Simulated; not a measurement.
# TaN: stress in a strained cell

TaN is deformed so: equal xx and yy strain of -3 %. What stress and forces result, by LAPW, PAW and all-electron datasets made for the crystal?

Program: an electronic-structure code. Level of theory: DFT PBEsol, scalar-relativistic. These are calculated values, not measurements.

## 1. The starting structure

The structure is cubic, space group Fm-3m (No. 225). Conventional cell: a = 4.358 Å, b = 4.358 Å, c = 4.358 Å, α = 90.00°, β = 90.00°, γ = 90.00°. Ta (site symmetry m-3m) is surrounded by 6 N at 2.18 Å. Around N (site symmetry m-3m) lie 6 Ta at 2.18 Å.

Coordinates:

```cif
data_structure
_symmetry_space_group_name_H-M 'Fm-3m'
_symmetry_Int_Tables_number 225
_cell_length_a 4.3580
_cell_length_b 4.3580
_cell_length_c 4.3580
_cell_angle_alpha 90.000
_cell_angle_beta 90.000
_cell_angle_gamma 90.000
_cell_volume 82.77
loop_
_atom_site_label
_atom_site_type_symbol
_atom_site_symmetry_multiplicity
_atom_site_Wyckoff_symbol
_atom_site_fract_x
_atom_site_fract_y
_atom_site_fract_z
_atom_site_occupancy
Ta1 Ta 4 b 0.50000 0.00000 0.00000 1
N1 N 4 a 0.00000 0.00000 0.00000 1
```

The file gives the conventional cell by its symmetry; the runs use the cell typed in the input.

Atoms are numbered in the order of the input: Ta1, N2.

## 2. After the deformation

Space group Fm-3m before, I4/mmm after.

## 3. LAPW, all electrons

Contents of input.yaml:

```yaml
crystal:
  lattice:
    - [0.0, 2.11363, 2.179]
    - [2.11363, 0.0, 2.179]
    - [2.11363, 2.11363, 0.0]
  atoms:
    - { symbol: Ta, position: [0.5, 0.5, 0.5] }
    - { symbol: "N", position: [0.0, 0.0, 0.0] }
kpoints:
  mp_grid: { grid: [9, 9, 9] }
  band_path:
    path:
      - [0.0, 0.0, 0.0]
      - [0.0, 0.5, 0.5]
      - [0.25, 0.75, 0.5]
      - [0.0, 0.5, 0.0]
      - [0.0, 0.0, 0.0]
      - [0.5, 0.5, 0.0]
      - [0.3676125, 0.6323875, 0.0]
      - [-0.3676125, 0.3676125, 0.0]
      - [0.0, 0.0, 0.0]
    npoints: 5
scf:
  occupations: { method: fermi_dirac, width: 0.02 }
hamiltonian:
  xc: pbesol
  pseudopotentials: { kind: all_electron, lapw: { basis_error: 0.0005 } }
output:
  forces: true
  stress: true
  eigenvalues: true
```

On the command line:

```console
dft run input.yaml --threads 1 --pin off --max-ram 3072MiB --backend cpu --events-out ev --progress --plain --runs-dir out
```

Output:

```text
LAPW: plane waves up to 10.556 Å⁻¹, error target 5.0e-4 eV per atom; small_component_spin mean_spin; N in spheres of 0.890 Å, 7 of its electrons in bands, Dirac shells []; Ta in spheres of 1.223 Å, 45 of its electrons in bands, Dirac shells []
Engine: dft
Pseudopotentials: kind: all_electron
Pseudopotential: Ta, LAPW, valence charge 45, Koelling and Harmon's equation, gaussian nucleus
Pseudopotential: N, LAPW, valence charge 7, Koelling and Harmon's equation, gaussian nucleus
Functional definition: PBEsol
  exchange = pbesol_x
  correlation = pbesol_c
Crystal: 2 atoms, lattice volume = 19.469 Å³
Basis set: ecut = 424.58203029444536 eV, 371 PW (Γ), exchange–correlation at level 2
Bands: 32, of which v1, the nominal top of the filled ones, is band 26 counted from 1 (25 counted from 0)
Symmetry: 16 space group operations
Space group: I4/mmm (ITA 139), of the structure as read, at distance tolerance 2.7e-5 Å
k-points: 75 of 729
Non-local potential: Ta, projectors of the file, none
Non-local potential: N, projectors of the file, none
Initial density: superposition of atomic densities (chi_scale 0.1, normalization cell, long waves kept (reshape's long-wave potential 0.00 eV rms))
Initial wavefunctions: plane waves of lowest kinetic energy (no species holds an atomic orbital)
Functional: x = pbesol(κ = 0.804, μ = 0.12345679012345678), c = pbesol(β = 0.046)
iter 1 solved again at ethr=7.78e-3 eV; its pass at ethr=1.00e-1 eV (dr2=4.05e0 eV) is discarded
SCF iter   1: F=—  HF=-425931.635353 eV  |F-HF|=—  |Δ(HF+E_count)|=         —  Δρ=1.34e-1  dr2=4.05e0  ethr=7.78e-3  ⟨swp⟩=2.0  Hψ=15152  notcnv=0
preconditioner: auto → none  [insulator: Δε(μ)=0.088 eV  Ē_g=24.791 eV  σ=0.020 eV  W_gap=0.77  n_scr=14 (ndim 8)  ℏωp=46.1 eV  f_vac=0.000  D(μ)=0.38/eV (n_scr^D=0)  ε∞_Penn≈4.5]
SCF iter   2: F=—  HF=-425930.647942 eV  |F-HF|=—  |Δ(HF+E_count)|=   9.87e-1  Δρ=7.56e-2  dr2=1.13e0  ethr=7.78e-3  ⟨swp⟩=3.0  Hψ=7116  notcnv=0
iter 3 solved again at ethr=6.70e-5 eV; its pass at ethr=2.17e-3 eV (dr2=3.48e-2 eV) is discarded
SCF iter   3: F=—  HF=-425929.911846 eV  |F-HF|=—  |Δ(HF+E_count)|=   7.36e-1  Δρ=1.30e-2  dr2=3.49e-2  ethr=6.70e-5  ⟨swp⟩=2.0  Hψ=12790  notcnv=0
SCF iter   4: F=—  HF=-425929.904935 eV  |F-HF|=—  |Δ(HF+E_count)|=         —  Δρ=1.50e-3  dr2=2.55e-4  ethr=6.70e-5  ⟨swp⟩=2.0  Hψ=7575  notcnv=0
the basis was enlarged: its passes take 596.3 KiB over the memory plan, 1 of 1 planned eigensolver slots
SCF iter   5: F=—  HF=-425929.902065 eV  |F-HF|=—  |Δ(HF+E_count)|=   2.87e-3  Δρ=1.81e-3  dr2=7.54e-4  ethr=4.89e-7  ⟨swp⟩=2.9  Hψ=7236  notcnv=0
SCF iter   6: F=—  HF=-425929.901662 eV  |F-HF|=—  |Δ(HF+E_count)|=   4.04e-4  Δρ=3.98e-4  dr2=3.45e-5  ethr=4.89e-7  ⟨swp⟩=2.8  Hψ=7215  notcnv=0
SCF iter   7: F=—  HF=-425929.901650 eV  |F-HF|=—  |Δ(HF+E_count)|=   1.20e-5  Δρ=4.28e-5  dr2=3.10e-7  ethr=6.63e-8  ⟨swp⟩=2.0  Hψ=7139  notcnv=0
SCF iter   8: F=-425929.901650 eV  HF=-425929.901650 eV  |F-HF|=1.05e-9  |Δ(HF+E_count)|=   5.34e-8  Δρ=3.47e-6  dr2=1.91e-9  ethr=5.97e-10  ⟨swp⟩=2.0  Hψ=7139  notcnv=0
SCF 1 converged in 8 iterations: F = -425929.901650 eV  dr2 = 1.91e-9
NSCF: frozen V_eff on 41 k-points
SCF converged after 8 iterations
Free energy (F): -425929.901650 eV
Harris-Foulkes:  -425929.901650 eV  (|F-HF|=1.05e-9)
Internal energy: -425929.899869 eV  (E = F + TS)
E sigma→0 (E₀):  -425929.900760 eV
Entropy (-TS):   -0.001781 eV (-0.890 meV/atom)
Fermi energy:    29.311541 eV
--- Per-component energies (eV) ---
  E_band       = -5580.762600
  E_kinetic    = 475245.610749
  E_xc         = -8683.112781
  E_electrostatic = -892492.397837  (all electrons and nuclei)
  E_smearing   = -0.001781  (= −TS)
  E_closure    = 0.000000  (closes the sum)
  E_atoms      = -425908.901655  (free atoms, spherical and without spin; not in F)
  Σ components = -425929.901650   (vs F -425929.901650, Δ=0.00e0)
  Basis errors (estimates in eV, not in F): energy 1.7e-4 per atom: plane waves 1.6e-4 (8.8e-5 summed), levels above the bands 1.4e-268, relativity 2.1e-8, radial functions 1.9e-5, core shells 4.9e-12; eigenvalues (radial functions only) 2.5e-6; not estimated: angular momenta, meshes, grids; target (lapw.basis_error) 5.0e-4; muffin-tin radii N 0.890 Å, Ta 1.223 Å
--- Forces (eV/Å), atoms counted from 1 ---
  atom   1  Ta    -0.00000000     0.00000000    -0.00000000
  atom   2  N      0.00000000     0.00000000     0.00000000
  max |Σ_I F_I| component: 6.31e-30 eV/Å
--- Stress (GPa, compression-positive) ---
       40.495224       0.000000       0.000000
        0.000000      40.495224       0.000000
        0.000000       0.000000      12.493875
  P = ⅓ Tr σ = 31.1614 GPa (311.614 kbar)
--- Band table (eV; the first three rows and the last of 75) ---
  k-point 0: bands = ["-505.9606", "-366.6588", "-366.6475", "-366.6475", "-347.4817", "-188.4520", "-188.4387", "-188.4218", "-188.4218", "-188.4136", "-39.8701", "-6.0867", "-6.0800", "-6.0800", "8.4108", "8.4204", "8.4204", "8.4639", "8.5151", "8.5169", "8.5169", "9.9088", "25.2815", "25.4581", "25.4581", "26.7746", "27.1895", "27.1895", "29.0938", "29.7176", "31.9202", "38.5730"]
  k-point 1: bands = ["-505.9606", "-366.6588", "-366.6475", "-366.6475", "-347.4817", "-188.4520", "-188.4387", "-188.4218", "-188.4218", "-188.4136", "-39.8600", "-6.2360", "-6.1008", "-6.0896", "8.4054", "8.4210", "8.4266", "8.4685", "8.5097", "8.5100", "8.5168", "10.2721", "23.9894", "24.3399", "24.4581", "27.3830", "27.6371", "27.6951", "30.3183", "30.9946", "32.7514", "39.5711"]
  k-point 2: bands = ["-505.9606", "-366.6588", "-366.6475", "-366.6475", "-347.4817", "-188.4520", "-188.4387", "-188.4218", "-188.4218", "-188.4136", "-39.8342", "-6.6077", "-6.1414", "-6.1138", "8.3857", "8.4361", "8.4419", "8.4808", "8.4934", "8.4961", "8.5176", "11.2252", "21.8372", "22.8826", "22.9737", "28.3589", "28.5960", "28.6795", "32.6550", "33.4811", "34.4242", "41.8029"]
  k-point 74: bands = ["-505.9606", "-366.6588", "-366.6475", "-366.6475", "-347.4817", "-188.4520", "-188.4387", "-188.4218", "-188.4218", "-188.4136", "-39.7617", "-7.0444", "-6.5146", "-6.4161", "8.4493", "8.4595", "8.4627", "8.4648", "8.4704", "8.4763", "8.5165", "11.3489", "22.3412", "22.7764", "24.1812", "25.2761", "32.7086", "33.2430", "33.2910", "34.9800", "37.4778", "39.3046"]
```

Wall time 27 s (1 thread of Arm Neoverse V1, shared host); peak memory 0.43 GiB.

Result: pressure 31.16 GPa; no gap.

## 4. PAW with frozen cores

Contents of input.yaml:

```yaml
crystal:
  lattice:
    - [0.0, 2.11363, 2.179]
    - [2.11363, 0.0, 2.179]
    - [2.11363, 2.11363, 0.0]
  atoms:
    - { symbol: Ta, position: [0.5, 0.5, 0.5] }
    - { symbol: "N", position: [0.0, 0.0, 0.0] }
kpoints:
  mp_grid: { grid: [9, 9, 9] }
scf:
  occupations: { method: fermi_dirac, width: 0.02 }
hamiltonian:
  xc: pbesol
  pseudopotentials: { kind: paw }
output:
  forces: true
  stress: true
  eigenvalues: true
  efg: { contact_densities: true }
```

On the command line:

```console
dft run input.yaml --threads 1 --pin off --max-ram 3072MiB --backend cpu --events-out ev --progress --plain --runs-dir out
```

Output:

```text
Ta: output.efg is read without spin–orbit coupling, which moves field gradients at and beside such atoms by some per cent and up to a factor of two; PAW files take it under magnetization.noncollinear and magnetization.spin_orbit
Engine: dft
Pseudopotentials: kind: paw
Pseudopotential: Ta, paw, valence charge 13, recommended cutoff 420 eV (normal)
Pseudopotential: N, paw, valence charge 5, recommended cutoff 420 eV (normal)
Functional definition: PBEsol
  exchange = pbesol_x
  correlation = pbesol_c
Crystal: 2 atoms, lattice volume = 19.469 Å³
Basis set: ecut = 420 eV, 371 PW (Γ), exchange–correlation on 48×48×40 points (8 copies of the dense FFT grid, shifted against one another)
Bands: 13, of which v1, the nominal top of the filled ones, is band 9 counted from 1 (8 counted from 0)
Symmetry: 16 space group operations
Space group: I4/mmm (ITA 139), of the structure as read, at distance tolerance 2.7e-5 Å
k-points: 75 of 729
Non-local potential: Ta, projectors of the file, l = 0: 3, l = 1: 2, l = 2: 2, l = 3: 1
Non-local potential: N, projectors of the file, l = 0: 2, l = 1: 2, l = 2: 1
PAW form: soft (Blöchl's): semilocal exchange-correlation on the pseudo side does not see the compensation charge
PAW frozen core: Ta, regenerated for the run's functional, and the local potential with it (the file was generated under x = pbe(κ = 0.804, μ = 0.2195149727645171), c = pbe(β = 0.06672455060314922))
PAW frozen core: N, regenerated for the run's functional, and the local potential with it (the file was generated under x = pbe(κ = 0.804, μ = 0.2195149727645171), c = pbe(β = 0.06672455060314922))
PAW one-centre angular grid: Ta, 590 points (default); XC on 64 Gauss nodes
PAW one-centre angular grid: N, 110 points (default); XC on 64 Gauss nodes
Initial density: superposition of atomic densities (neutral atoms: chi_scale 0, normalization atom), corrected by the library's trained network
Initial wavefunctions: pseudopotential atomic-orbital guess
Functional: x = pbesol(κ = 0.804, μ = 0.12345679012345678), c = pbesol(β = 0.046)
SCF iter   1: F=—  HF=-10186.905456 eV  |F-HF|=—  |Δ(HF+E_count)|=         —  Δρ=1.56e-2  dr2=4.70e-2  ethr=1.77e-3  ⟨swp⟩=6.1  Hψ=5078  notcnv=0
preconditioner: auto → none  [metal: Δε(μ)=0.011 eV  Ē_g=11.846 eV  σ=0.020 eV  W_gap=0.14  n_scr=8 (ndim 8)  ℏωp=26.6 eV  f_vac=0.000  D(μ)=1.46/eV (n_scr^D=14)  sad-step TF]
SCF iter   2: F=—  HF=-10186.898311 eV  |F-HF|=—  |Δ(HF+E_count)|=   7.15e-3  Δρ=9.11e-3  dr2=1.77e-2  ethr=2.61e-4  ⟨swp⟩=1.6  Hψ=1647  notcnv=0  defer=4
SCF iter   3: F=—  HF=-10186.893881 eV  |F-HF|=—  |Δ(HF+E_count)|=   4.43e-3  Δρ=8.36e-4  dr2=6.86e-5  ethr=9.86e-5  ⟨swp⟩=2.1  Hψ=1581  notcnv=0  defer=4
SCF iter   4: F=—  HF=-10186.893844 eV  |F-HF|=—  |Δ(HF+E_count)|=   3.74e-5  Δρ=1.17e-4  dr2=2.69e-6  ethr=3.81e-7  ⟨swp⟩=2.1  Hψ=1631  notcnv=0  defer=5
iter 5 did not close the SCF: its close was put off for the readings that it lacked (scf_convergence_deferred on its scf_iter line)
SCF iter   5: F=-10186.893843 eV  HF=-10186.893843 eV  |F-HF|=8.68e-9  |Δ(HF+E_count)|=   8.67e-7  Δρ=1.42e-5  dr2=1.76e-8  ethr=1.50e-8  ⟨swp⟩=2.2  Hψ=1520  notcnv=0  defer=5
SCF iter   6: F=-10186.893843 eV  HF=-10186.893843 eV  |F-HF|=3.27e-11  |Δ(HF+E_count)|=   1.16e-9  Δρ=1.61e-6  dr2=1.77e-10  ethr=9.78e-11  ⟨swp⟩=2.4  Hψ=3330  notcnv=0
SCF 1 converged in 6 iterations: F = -10186.893843 eV  dr2 = 1.77e-10
SCF converged after 6 iterations
Free energy (F): -10186.893843 eV
Harris-Foulkes:  -10186.893843 eV  (|F-HF|=3.27e-11)
Internal energy: -10186.892070 eV  (E = F + TS)
E sigma→0 (E₀):  -10186.892957 eV
Entropy (-TS):   -0.001773 eV (-0.886 meV/atom)
Fermi energy:    23.548549 eV
--- Per-component energies (eV) ---
  E_band       = -11.883248
  E_kinetic    = 507.835181
  E_local      = -525.765528  (includes V_loc(G=0)·N_el)
  E_nonlocal   = 64.293887
  E_hartree    = 181.454799
  E_xc         = -280.266846
  E_vxc        = -284.770181  (∫ρ·V_xc dr)
  E_paw        = -8396.619355  (= ΣΔE_a)
  E_vpaw       = -136.386499  (= ΣTr[D̂ρ^β])
  E_aug_tail   = 0.000275  (compensation charges beyond the density's cutoff)
  E_ewald      = -1738.066228
  E_core_change = 0.241745  (= ΣΔE_core)
  E_smearing   = -0.001773  (= −TS)
  E_closure    = 0.000000  (closes the sum)
  Σ components = -10186.893843   (vs F -10186.893843, Δ=0.00e0)
--- Forces (eV/Å), atoms counted from 1 ---
  atom   1  Ta     0.00000000     0.00000000     0.00000000
  atom   2  N     -0.00000000    -0.00000000     0.00000000
  max |Σ_I F_I| component: 2.37e-29 eV/Å
--- Stress (GPa, compression-positive) ---
       40.940091       0.000000       0.000000
        0.000000      40.940091       0.000000
        0.000000       0.000000      12.600493
  P = ⅓ Tr σ = 31.4936 GPa (314.936 kbar)
--- PAW observables at the nuclei: V_zz in 10²¹ V/m², potentials from the cell's mean, atoms counted from 1 ---
  atom   1  Ta V_zz =   +15.944162   η = 0.0000   by run symmetry: allowed
            electrostatic potential = -14504.679490 V   contact ρ = 8144113.448324 e/Å³
  atom   2  N  V_zz =    +0.997814   η = 0.0000   by run symmetry: allowed
            electrostatic potential = -532.433102 V   contact ρ = 1403.437522 e/Å³
--- Band table (eV; the first three rows and the last of 75) ---
  k-point 0: bands = ["-45.5969", "-11.8206", "-11.8136", "-11.8136", "4.1448", "19.4969", "19.6736", "19.6736", "21.0135", "21.4283", "21.4283", "23.3387", "23.9656"]
  k-point 1: bands = ["-45.5867", "-11.9702", "-11.8346", "-11.8232", "4.4971", "18.2057", "18.5586", "18.6764", "21.6199", "21.8752", "21.9303", "24.5616", "25.2408"]
  k-point 2: bands = ["-45.5608", "-12.3430", "-11.8750", "-11.8471", "5.4288", "16.0509", "17.1048", "17.1955", "22.5915", "22.8337", "22.9174", "26.8986", "27.7271"]
  k-point 74: bands = ["-45.4877", "-12.7807", "-12.2481", "-12.1489", "5.5671", "16.5673", "17.0043", "18.4011", "19.5010", "26.9574", "27.4859", "27.5344", "29.2187"]
```

Run time: 3.2 s. Hardware: 1 thread of Arm Neoverse V1, shared host; peak memory 0.34 GiB.

Result: pressure 31.49 GPa; no gap; Vzz Ta1 15.94 (η = 0.00), N2 1.00 (η = 0.00) (10²¹ V/m²).

(Continued in part 2 of 2.)
